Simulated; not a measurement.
# TaVSe3: from a guess to a relaxed structure

The task: take a trial cell of TaVSe3 to zero force and stress.

Method: DFT PBE, scalar-relativistic, plane waves, PAW.

1 further run of the same task is left out (set aside as unsound or not needed).

**1. The starting structure**

It takes space group Pm-3m (No. 221, cubic). Conventional cell: a = 4.831 Å, b = 4.831 Å, c = 4.831 Å, α = 90.00°, β = 90.00°, γ = 90.00°. Ta (site symmetry m-3m) is surrounded by 12 Se at 3.42 Å. Around V (site symmetry m-3m) lie 6 Se at 2.42 Å. Around Se (site symmetry 4/mmm) lie 2 V at 2.42 Å and 4 Ta at 3.42 Å.

As a file:

```xyz
5
Lattice="4.8307 0.0000 0.0000 0.0000 4.8307 0.0000 0.0000 0.0000 4.8307" Properties=species:S:1:pos:R:3 pbc="T T T"
Ta    0.0000    0.0000    0.0000
V     2.4153    2.4153    2.4153
Se    2.4153    0.0000    2.4153
Se    0.0000    2.4153    2.4153
Se    2.4153    2.4153    0.0000
```

The cell is invented: species swapped into a database cell of Mn3ZnN (Pm-3m, No. 221), with Se on the Mn sites, Ta on the Zn sites and V on the N sites. The dimensions are guesses.

**2. The guess as it stands, on a coarse mesh**

Input file input.yaml:

```yaml
crystal:
  lattice:
    - [4.83066485, 0.0, 0.0]
    - [0.0, 4.83066485, 0.0]
    - [0.0, 0.0, 4.83066485]
  atoms:
    - { symbol: Ta, position: [0.0, 0.0, 0.0] }
    - { symbol: V, position: [0.5, 0.5, 0.5], spin: 2.0 }
    - { symbol: Se, position: [0.5, 0.0, 0.5] }
    - { symbol: Se, position: [0.0, 0.5, 0.5] }
    - { symbol: Se, position: [0.5, 0.5, 0.0] }
basis:
  ecutwfc: 420
kpoints:
  mp_grid: { grid: [4, 4, 4] }
hamiltonian:
  xc: pbe
scf:
  occupations: { method: gaussian, width: 0.1 }
  lower_state_search: "off"
output:
  forces: true
  stress: true
  eigenvalues: true
  populations: true
magnetization:
  spin_polarized: true
```

Launch:

```console
$ dft run input.yaml --threads 1 --pin off --max-ram 2048MiB --backend cpu --events-out ev --progress --plain --runs-dir out
```

Output (excerpt; [...] marks lines left out):

```text
[...]
SCF converged after 20 iterations
Magnetization: 3.8006 μB (38.9003 up, 35.0997 down)
Absolute magnetization: 5.2565 μB (∫|ρ↑−ρ↓|, with the PAW one-centre terms)
Spin contamination: 0.3132 ħ² per cell (⟨S²⟩ above its minimum at these occupations)
Per-site moments (μB) at R_I (Å): [(2.1988800207422607, 1.4090157976432298), (1.5093543420036857, 0.9963246253125001), (-0.17350737072523312, 0.9963246253125001), (-0.17350737072523337, 0.9963246253125001), (-0.1735073707252327, 0.9963246253125001)]
Free energy (F): -29249.271485 eV
[...]
E sigma→0 (E₀):  -29249.261289 eV
Entropy (-TS):   -0.020392 eV (-4.078 meV/atom)
Fermi energy:    10.838163 eV
[...]
--- Forces (eV/Å), atoms counted from 1 ---
  atom   1  Ta    -0.00000000     0.00000000     0.00000000
  atom   2  V      0.00000000     0.00000000    -0.00000000
  atom   3  Se    -0.00000000     0.00000000    -0.00000000
  atom   4  Se     0.00000000     0.00000000     0.00000000
  atom   5  Se    -0.00000000    -0.00000000     0.00000000
[...]
--- Stress (GPa, compression-positive) ---
       -2.227524       0.000000       0.000000
        0.000000      -2.227524      -0.000000
        0.000000      -0.000000      -2.227524
  P = ⅓ Tr σ = -2.2275 GPa (-22.275 kbar)
--- Band table (eV; the first three rows and the last of 20) ---
[...]
--- Löwdin populations: 5 sites ---
  site symbol       q [e]    m [muB]
     0     Ta     12.3829     2.8303
     1      V     12.4029     1.8630
     2     Se     16.3277    -0.3178
     3     Se     16.3277    -0.3178
     4     Se     16.3277    -0.3178
  spilling = 0.003124 (of n_electrons = 74.000000)
```

It took 18 s on 1 thread of Arm Neoverse V1, shared host; peak memory 0.44 GiB.

By site:

```tsv
atom	moment in the atom's sphere (μB)	Löwdin electrons
Ta1	2.20	12.38
V2	1.51	12.40
Se3	-0.17	16.33
Se4	-0.17	16.33
Se5	-0.17	16.33
```

The Löwdin counts miss 0.23 of the 74 electrons, which the atomic orbitals do not span, so they are no charges.

Read-out: pressure -2.2 GPa, largest force 0.00 eV/Å, gap on this mesh none (metal). The relaxation goes to the converged mesh at once.

**3. Relaxation on the finer mesh**

Input file input.yaml:

```yaml
crystal:
  lattice:
    - [4.83066485, 0.0, 0.0]
    - [0.0, 4.83066485, 0.0]
    - [0.0, 0.0, 4.83066485]
  atoms:
    - { symbol: Ta, position: [0.0, 0.0, 0.0], spin: 2.42 }
    - { symbol: V, position: [0.5, 0.5, 0.5], spin: 1.66 }
    - { symbol: Se, position: [0.5, 0.0, 0.5], spin: -0.19 }
    - { symbol: Se, position: [0.0, 0.5, 0.5], spin: -0.19 }
    - { symbol: Se, position: [0.5, 0.5, 0.0], spin: -0.19 }
basis:
  ecutwfc: 420
kpoints:
  mp_grid: { grid: [8, 8, 8] }
hamiltonian:
  xc: pbe
scf:
  occupations: { method: gaussian, width: 0.1 }
output:
  forces: true
  stress: true
  eigenvalues: true
  populations: true
  write_density: true
  write_potential: true
  elf: true
  volumetric_format: npy
magnetization:
  spin_polarized: true
relax:
  adjacent_minimum: "off"
  f_tol: 0.01
  max_steps: 80
  cell: { stress_tol: 0.05 }
```

Launch:

```console
$ dft run input.yaml --threads 1 --pin off --max-ram 2048MiB --backend cpu --events-out ev --progress --plain --runs-dir out
```

Output:

```text
Warning: RAYON_NUM_THREADS=1 ignored (pool sized by the plan → 1); use --threads N
Engine: dft, aarch64-unknown-linux-gnu
Pseudopotentials: kind: paw
Pseudopotential: Ta, paw, valence charge 13, recommended cutoff 420 eV (normal), Ta.paw
Pseudopotential: V, paw, valence charge 13, recommended cutoff 420 eV (normal), V.paw
Pseudopotential: Se, paw, valence charge 16, recommended cutoff 420 eV (normal), Se.paw
Functional definition: PBE
  parameter kappa = 0.804
  parameter beta = 0.06672455060314922
  exchange = pbe_x(kappa = kappa, mu = beta*pi^2/3)
  correlation = pbe_c(beta = beta)
Crystal: 5 atoms, lattice volume = 112.725 Å³
Basis set: ecut = 420 eV, 2205 PW (Γ), exchange–correlation on 72×72×72 points (8 copies of the dense FFT grid, shifted against one another)
Bands: 48, of which v1, the nominal top of the filled ones, is band 37 counted from 1 (36 counted from 0)
Symmetry: 48 space group operations
Space group: Pm-3m (ITA 221), of the structure as read, at distance tolerance 4.8e-5 Å
Magnetic group: BNS 221.92 (UNI 1594), of the structure as read, at distance tolerance 4.8e-5 Å
k-points: 35 of 512
Non-local potential: Ta, projectors of the file, l = 0: 3, l = 1: 2, l = 2: 2, l = 3: 1
Non-local potential: V, projectors of the file, l = 0: 3, l = 1: 2, l = 2: 3, l = 3: 1
Non-local potential: Se, projectors of the file, l = 0: 2, l = 1: 2, l = 2: 3, l = 3: 1
PAW form: soft (Blöchl's): semilocal exchange-correlation on the pseudo side does not see the compensation charge
PAW one-centre angular grid: Ta, 590 points (default); XC on 64 Gauss nodes
PAW one-centre angular grid: V, 590 points (default); XC on 64 Gauss nodes
PAW one-centre angular grid: Se, 590 points (default); XC on 64 Gauss nodes
Initial density: superposition of atomic densities (chi_scale 0.1, normalization cell, long waves kept (reshape's long-wave potential 0.00 eV rms))
Starting moments: Σ|m| = 4.65 μB on 5 of 5 sites
Initial wavefunctions: pseudopotential atomic-orbital guess
Functional: x = pbe(κ = 0.804, μ = 0.2195149727645171), c = pbe(β = 0.06672455060314922)
SCF iter   1: F=—  HF=-29248.819181 eV  |F-HF|=—  |Δ(HF+E_count)|=         —  Δρ=4.04e-2 (↑4.04e-2 ↓2.89e-2)  dr2=8.53e0  dr2_m=1.08e-1  M=3.878 μB ∫|m|=4.798 μB  β_m=0.30  ethr=3.10e-3  ⟨swp⟩=5.8  Hψ=13570  notcnv=0
Mixer restart at iter 1: flushing history
preconditioner: auto → Kerker (q_TF=auto, 2.543 Å⁻¹)  [metal: Δε(μ)=0.024 eV  Ē_g=7.101 eV  σ=0.100 eV  W_gap=0.13  n_scr=26 (ndim 8)  ℏωp=18.5 eV  f_vac=0.000  D(μ)=3.74/eV (n_scr^D=26)]
spin=Collinear: Kerker preconditioning applied to the charge; magnetization (m = ρ↑ − ρ↓) channel mixes plain (no charge-response kernel on spin).
SCF iter   2: F=—  HF=-29249.189480 eV  |F-HF|=—  |Δ(HF+E_count)|=   3.70e-1  Δρ=2.61e-2 (↑2.61e-2 ↓1.95e-2)  dr2=4.08e0  dr2_m=5.12e-2  M=3.879 μB ∫|m|=4.893 μB  β_m=0.57  ethr=3.10e-3  ⟨swp⟩=2.7  Hψ=5253  notcnv=0  defer=195
SCF iter   3: F=—  HF=-29249.019975 eV  |F-HF|=—  |Δ(HF+E_count)|=   1.70e-1  Δρ=6.42e-3 (↑6.42e-3 ↓5.35e-3)  dr2=3.05e-1  dr2_m=6.65e-3  M=3.938 μB ∫|m|=5.135 μB  β_m=0.65  ethr=3.10e-3  ⟨swp⟩=3.0  Hψ=5423  notcnv=0  defer=201
SCF iter   4: F=—  HF=-29249.196140 eV  |F-HF|=—  |Δ(HF+E_count)|=   1.76e-1  Δρ=5.23e-3 (↑5.23e-3 ↓4.93e-3)  dr2=2.03e-1  dr2_m=1.69e-3  M=3.926 μB ∫|m|=5.167 μB  β_m=0.83  ethr=4.12e-4  ⟨swp⟩=2.2  Hψ=4821  notcnv=0  defer=215
SCF iter   5: F=—  HF=-29249.307871 eV  |F-HF|=—  |Δ(HF+E_count)|=         —  Δρ=2.92e-3 (↑2.33e-3 ↓2.92e-3)  dr2=4.95e-2  dr2_m=3.82e-3  M=3.940 μB ∫|m|=5.264 μB  β_m=0.83  ethr=2.75e-4  ⟨swp⟩=2.1  Hψ=5071  notcnv=0  defer=216
Mixer restart at iter 5: flushing history
SCF iter   6: F=—  HF=-29249.313141 eV  |F-HF|=—  |Δ(HF+E_count)|=   5.27e-3  Δρ=1.68e-3 (↑1.68e-3 ↓1.38e-3)  dr2=1.35e-2  dr2_m=5.27e-4  M=3.935 μB ∫|m|=5.284 μB  β_m=0.91  ethr=6.69e-5  ⟨swp⟩=1.7  Hψ=3806  notcnv=0  defer=216
SCF iter   7: F=—  HF=-29249.317555 eV  |F-HF|=—  |Δ(HF+E_count)|=   4.41e-3  Δρ=7.50e-4 (↑7.50e-4 ↓7.17e-4)  dr2=1.42e-3  dr2_m=2.80e-4  M=3.944 μB ∫|m|=5.331 μB  β_m=0.96  ethr=1.83e-5  ⟨swp⟩=2.0  Hψ=6207  notcnv=0  defer=220
SCF iter   8: F=—  HF=-29249.318547 eV  |F-HF|=—  |Δ(HF+E_count)|=   9.92e-4  Δρ=8.61e-4 (↑8.61e-4 ↓2.10e-4)  dr2=1.86e-3  dr2_m=1.92e-4  M=3.947 μB ∫|m|=5.361 μB  β_m=0.98  ethr=1.92e-6  ⟨swp⟩=2.0  Hψ=5728  notcnv=0  defer=220
SCF iter   9: F=—  HF=-29249.318653 eV  |F-HF|=—  |Δ(HF+E_count)|=   1.06e-4  Δρ=3.15e-4 (↑3.15e-4 ↓1.30e-4)  dr2=1.87e-4  dr2_m=2.39e-5  M=3.951 μB ∫|m|=5.374 μB  β_m=0.99  ethr=1.92e-6  ⟨swp⟩=3.0  Hψ=6274  notcnv=0  defer=220
SCF iter  10: F=—  HF=-29249.318680 eV  |F-HF|=—  |Δ(HF+E_count)|=   2.69e-5  Δρ=7.69e-5 (↑7.69e-5 ↓6.67e-5)  dr2=4.25e-5  dr2_m=2.01e-6  M=3.951 μB ∫|m|=5.373 μB  β_m=0.95  ethr=2.53e-7  ⟨swp⟩=2.0  Hψ=4762  notcnv=0  defer=220
SCF iter  11: F=—  HF=-29249.318709 eV  |F-HF|=—  |Δ(HF+E_count)|=   2.87e-5  Δρ=9.22e-5 (↑9.22e-5 ↓1.91e-5)  dr2=2.08e-5  dr2_m=2.19e-6  M=3.951 μB ∫|m|=5.375 μB  β_m=0.80  ethr=5.75e-8  ⟨swp⟩=2.0  Hψ=5814  notcnv=0  defer=220
SCF iter  12: F=—  HF=-29249.318708 eV  |F-HF|=—  |Δ(HF+E_count)|=   1.26e-6  Δρ=2.08e-5 (↑2.08e-5 ↓1.10e-5)  dr2=1.24e-6  dr2_m=7.16e-8  M=3.951 μB ∫|m|=5.375 μB  β_m=0.90  ethr=2.81e-8  ⟨swp⟩=2.5  Hψ=5559  notcnv=0  defer=220
SCF iter  13: F=—  HF=-29249.318709 eV  |F-HF|=—  |Δ(HF+E_count)|=   7.20e-7  Δρ=1.08e-5 (↑1.08e-5 ↓5.83e-6)  dr2=6.27e-7  dr2_m=2.79e-8  M=3.951 μB ∫|m|=5.375 μB  β_m=0.95  ethr=1.67e-9  ⟨swp⟩=2.0  Hψ=4213  notcnv=0  defer=220
SCF iter  14: F=—  HF=-29249.318709 eV  |F-HF|=—  |Δ(HF+E_count)|=   8.93e-8  Δρ=1.12e-5 (↑1.12e-5 ↓1.58e-6)  dr2=2.58e-7  dr2_m=2.80e-8  M=3.951 μB ∫|m|=5.375 μB  β_m=0.98  ethr=8.47e-10  ⟨swp⟩=2.0  Hψ=4364  notcnv=0  defer=220
SCF iter  15: F=—  HF=-29249.318709 eV  |F-HF|=—  |Δ(HF+E_count)|=   1.04e-8  Δρ=2.96e-6 (↑2.96e-6 ↓1.07e-6)  dr2=2.71e-8  dr2_m=2.14e-9  M=3.951 μB ∫|m|=5.375 μB  β_m=0.99  ethr=3.49e-10  ⟨swp⟩=2.0  Hψ=3868  notcnv=0  defer=220
SCF iter  16: F=-29249.318709 eV  HF=-29249.318709 eV  |F-HF|=1.18e-9  |Δ(HF+E_count)|=   6.47e-9  Δρ=6.81e-7 (↑6.81e-7 ↓1.60e-7)  dr2=1.41e-9  dr2_m=1.04e-10  M=3.951 μB ∫|m|=5.375 μB  ethr=3.66e-11  ⟨swp⟩=10.5  Hψ=19510  notcnv=0
SCF 1 converged in 16 iterations: F = -29249.318709 eV  dr2 = 1.41e-9
relax step   1: F+E_penalty+E_count = -29249.31870862 eV  Δ(F+E_penalty+E_count) = +0.000e0 eV  max|allowed force component| = 4.234e-29 eV/Å  Δτ_max = 0.0000 Å  P = -2.104 GPa  Ω = 112.725 Å³  (16 SCF iters, dr2 threshold 1.00e-7 eV, accepted)
[... 18 lines left out ...]
relax step   2: F+E_penalty+E_count = -29249.34151774 eV  Δ(F+E_penalty+E_count) = -2.281e-2 eV  max|allowed force component| = 8.585e-30 eV/Å  Δτ_max = 0.0000 Å  P = -0.058 GPa  Ω = 109.509 Å³  energy of the carried Pulay correction = +5.228e-4 eV  (9 SCF iters, dr2 threshold 5.00e-7 eV, accepted)
[... 14 lines left out ...]
relax step   3: F+E_penalty+E_count = -29249.34154748 eV  Δ(F+E_penalty+E_count) = -2.975e-5 eV  max|allowed force component| = 4.349e-29 eV/Å  Δτ_max = 0.0000 Å  P = +0.004 GPa  Ω = 109.420 Å³  energy of the carried Pulay correction = +5.375e-4 eV  (9 SCF iters, dr2 threshold 8.45e-9 eV, accepted)
[... 18 lines left out ...]
relax step   4: F+E_penalty+E_count = -29249.34101130 eV  Δ(F+E_penalty+E_count) = +5.362e-4 eV  max|allowed force component| = 9.132e-29 eV/Å  Δτ_max = 0.0000 Å  P = +0.003 GPa  Ω = 109.420 Å³  stress off target by 2.57e-3 GPa  SCF on the basis re-selected at this cell (its energy is not comparable with the rows above)  (12 SCF iters)
basis re-selected at this cell: Δ(F+E_penalty+E_count) = +5.362e-4 eV, ΔP = -0.001 GPa vs the last step (what re-selecting the basis moved, of the pressure what is left beyond the Pulay correction that the steps carried, after the strain that the cell walked since its last selection, with what the two solves' SCF thresholds leave and, on support functions, any second-order correction that the steps lacked; it is no measure of the basis error at this ecutwfc). The dense FFT grid was sized anew with the basis: this SCF ran on 32×32×32 points, the steps before it on 36×36×36, so part of this shift can come from that change (see relax.cell in the input reference). This SCF's stress stands 2.57e-3 GPa from its target on what of the cell is left free (relax.cell.stress_tol is 5.00e-2 GPa) and its largest allowed force component is 9.13e-29 eV/Å (relax.f_tol is 1.00e-2 eV/Å): within both
SCF converged after 12 iterations
Magnetization: 3.9171 μB (38.9585 up, 35.0415 down)
Absolute magnetization: 5.1874 μB (∫|ρ↑−ρ↓|, with the PAW one-centre terms)
Spin contamination: 0.2757 ħ² per cell (⟨S²⟩ above its minimum at these occupations)
Per-site moments (μB) at R_I (Å): [(2.1915610789967688, 1.3951096997177348), (1.482254371296249, 0.9864915291695383), (-0.15244935872595872, 0.9864915291695383), (-0.15244935872595897, 0.9864915291695383), (-0.15244935872595866, 0.9864915291695383)]
Free energy (F): -29249.341011 eV
Harris-Foulkes:  -29249.341011 eV  (|F-HF|=0.00e0)
Internal energy: -29249.323977 eV  (E = F + TS)
E sigma→0 (E₀):  -29249.332494 eV
Entropy (-TS):   -0.017034 eV (-3.407 meV/atom)
Fermi energy:    11.251344 eV
--- Per-component energies (eV) ---
  E_band       = -1459.169577
  E_kinetic    = 1055.753408
  E_local      = -9281.914504  (includes V_loc(G=0)·N_el)
  E_nonlocal   = -1816.783240
  E_hartree    = 4449.499509
  E_xc         = -658.763768
  E_vxc        = -660.415404  (∫ρ·V_xc dr)
  E_paw        = -15243.974685  (= ΣΔE_a)
  E_vpaw       = 345.192433  (= ΣTr[D̂ρ^β])
  E_aug_tail   = -0.001231  (compensation charges beyond the density's cutoff)
  E_ewald      = -7753.139467
  E_smearing   = -0.017034  (= −TS)
  E_closure    = 0.000000  (closes the sum)
  Σ components = -29249.341011   (vs F -29249.341011, Δ=0.00e0)
--- Forces (eV/Å), atoms counted from 1 ---
  atom   1  Ta     0.00000000    -0.00000000     0.00000000
  atom   2  V      0.00000000     0.00000000     0.00000000
  atom   3  Se     0.00000000     0.00000000    -0.00000000
  atom   4  Se    -0.00000000     0.00000000     0.00000000
  atom   5  Se     0.00000000     0.00000000     0.00000000
  max |Σ_I F_I| component: 1.32e-28 eV/Å
--- Stress (GPa, compression-positive) ---
        0.002573       0.000000       0.000000
        0.000000       0.002573      -0.000000
        0.000000      -0.000000       0.002573
  P = ⅓ Tr σ = 0.0026 GPa (0.026 kbar)
--- Band table (eV; the first three rows and the last of 70) ---
  k-point 0 ↑: bands = ["-58.2361", "-53.8797", "-36.7126", "-36.7126", "-36.7122", "-36.7122", "-36.7122", "-36.7104", "-36.6872", "-36.6872", "-36.6871", "-36.6842", "-36.6842", "-36.6842", "-36.6796", "-36.6796", "-36.6796", "-27.7896", "-27.7896", "-27.7896", "-24.8014", "-24.8014", "-24.8014", "-3.3833", "-1.3498", "-1.3498", "6.2838", "6.2838", "6.2838", "9.6295", "9.6348", "9.6348", "9.6348", "9.7246", "9.7246", "9.7246", "10.2122", "10.2122", "10.6958", "10.6958", "10.6958", "11.0379", "11.0379", "11.0379", "11.8326", "11.8326", "16.4664", "18.5811"]
[... 3 lines left out ...]
--- Relaxed structure (3 steps of the walk, 3 accepted, 1 SCFs on fresh bases) ---
  F+E_penalty+E_count = -29249.34101130 eV   max|allowed force component| = 9.132e-29 eV/Å   (the final SCF, on the basis selected at the relaxed cell)
  cell:  # Å, volume = 109.4204 Å³
    - [4.782989232337156, 3.209883240645393e-35, -1.925929944387236e-34]
    - [5.4568015090971685e-34, 4.782989232337156, -6.419766481290786e-35]
    - [-1.925929944387236e-34, -6.419766481290786e-35, 4.782989232337156]
  atoms:
    - { symbol: Ta, position: [9.884149426057152e-36, 3.322403168480622e-37, 1.1005460495397859e-36] }
    - { symbol: V, position: [0.49999999999999994, 0.49999999999999994, 0.49999999999999994] }
    - { symbol: Se, position: [0.49999999999999994, 5.315845069480229e-36, 0.49999999999999994] }
    - { symbol: Se, position: [-3.405463247638517e-36, 0.49999999999999994, 0.49999999999999994] }
    - { symbol: Se, position: [0.49999999999999994, 0.49999999999999994, -1.4535513861862852e-37] }
--- Löwdin populations: 5 sites ---
  site symbol       q [e]    m [muB]
     0     Ta     12.4066     2.8588
     1      V     12.4290     1.8444
     2     Se     16.3080    -0.2861
     3     Se     16.3080    -0.2861
     4     Se     16.3080    -0.2861
  spilling = 0.003248 (of n_electrons = 74.000000)
```

Run time: 2.5 min. Hardware: 1 thread of Arm Neoverse V1, shared host; peak memory 0.61 GiB.

Relaxation path:

```csv
step,E - E(step 1) (eV/cell),largest force component (eV/Å),pressure (GPa),volume (Å³)
1,0.0000,0.0000,-2.10,112.73
2,-0.0228,0.0000,-0.06,109.51
3,-0.0228,0.0000,0.00,109.42
4,-0.0223,0.0000,0.00,109.42
```

Step 1 is the start. Step 4 repeats the geometry before it on a plane-wave basis chosen anew for that cell, so its energy need not be comparable with the rows above.

|  | before | after | change |
| --- | --- | --- | --- |
| a (Å) | 4.831 | 4.783 | -1.0 % |
| b (Å) | 4.831 | 4.783 | -1.0 % |
| c (Å) | 4.831 | 4.783 | -1.0 % |
| volume (Å³/atom) | 22.55 | 21.88 | -2.9 % |
| shortest distance (Å) | 2.415 | 2.391 | -1.0 % |
| space group (0.01 Å) | Pm-3m | Pm-3m | same |

The run keeps the 48 symmetry operations of the start, so it could not have lowered the symmetry.

Site by site:

```tsv
atom	moment in the atom's sphere (μB)	Löwdin electrons
Ta1	2.19	12.41
V2	1.48	12.43
Se3	-0.15	16.31
Se4	-0.15	16.31
Se5	-0.15	16.31
```

The Löwdin counts miss 0.24 of the 74 electrons, which the atomic orbitals do not span, so they are no charges.

Density in a lattice plane of the grid's cell (edges 4.78 and 4.78 Å, at 0.500 of the third edge), which holds V and Se.

Ten even steps from '0' (0.03 e/Å³) to '9' (45.28 e/Å³):
```
000000000014641000000000
000000000001110000000000
000000000000000000000000
000000000000000000000000
000000000000000000000000
000000000000000000000000
000000000000000000000000
110000000001110000000001
641000000012221000000014
962000000013331000000026
641000000012221000000014
110000000001110000000001
000000000000000000000000
000000000000000000000000
000000000000000000000000
000000000000000000000000
000000000000000000000000
000000000001110000000000
000000000014641000000000
000000000026962000000000
```
Columns run along the first of these edges and rows up along the second, over one cell in 24 and 20 even steps from the bottom left corner. Atoms in the plane (fractional): V at (0.50, 0.50), Se at (1.00, 0.50), Se at (0.50, 1.00).

ELF in the same plane.

Ten even steps from ' ' (0.05) to '@' (0.82):
```
        ::==##%%@@%%**--::--**%%@@%%##==::      
        ..--**%%@@@@%%##**##%%@@@@%%**--..      
......    ..==**%%@@@@@@@@@@@@@@%%**==..    ....
====--::....::==**%%@@@@@@@@@@%%**==::....::--==
####**++--....::--==++++++++++==--::....--++**##
@@%%%%%%**==::......................::==**%%%%%%
%%%%@@@@%%##==..  ..--======--..  ..==##%%@@@@%%
****%%@@@@%%++....==##%%%%%%##==....++%%@@@@%%**
::--**@@@@@@++..::**%%%%%%%%%%**::..++@@@@@@**--
  ..++%%@@@@++..::##@@%%%%%%@@##::..++@@@@%%++..
::--**@@@@@@++..::**%%%%%%%%%%**::..++@@@@@@**--
****%%@@@@%%++....==##%%%%%%##==....++%%@@@@%%**
%%%%@@@@%%##==..  ..--======--..  ..==##%%@@@@%%
@@%%%%%%**==::......................::==**%%%%%%
####**++--....::--==++++++++++==--::....--++**##
====--::....::==**%%@@@@@@@@@@%%**==::....::--==
......    ..==**%%@@@@@@@@@@@@@@%%**==..    ....
        ..--**%%@@@@%%##**##%%@@@@%%**--..      
        ::==##%%@@%%**--::--**%%@@%%##==::      
        ::++##%%@@%%==..  ..==%%@@%%##++::      
```
Columns run along the first of these edges and rows up along the second, over one cell in 24 and 20 even steps from the bottom left corner. Atoms in the plane (fractional): V at (0.50, 0.50), Se at (1.00, 0.50), Se at (0.50, 1.00).

Both are smooth fields of the valence electrons: close to the nuclei they are not physical.

Spin density (up less down) in a lattice plane of the grid's cell (edges 4.78 and 4.78 Å, at 0.500 of the third edge), which holds V and Se.

Ten even steps from '0' (-0.05 e/Å³) to '9' (2.15 e/Å³):
```
000000000000000000000000
000000000000000000000000
000000000000000000000000
000000000000000000000000
000000000000000000000000
000000000000000000000000
000000000010001000000000
000000000122222100000000
000000000136763100000000
000000000038983000000000
000000000136763100000000
000000000122222100000000
000000000010001000000000
000000000000000000000000
000000000000000000000000
000000000000000000000000
000000000000000000000000
000000000000000000000000
000000000000000000000000
000000000000000000000000
```
Columns run along the first of these edges and rows up along the second, over one cell in 24 and 20 even steps from the bottom left corner. Atoms in the plane (fractional): V at (0.50, 0.50), Se at (1.00, 0.50), Se at (0.50, 1.00).

Outside the cores ELF peaks at 0.82 in the shell around Se, 0.8 Å from Se.

[end of part 1 of 2]
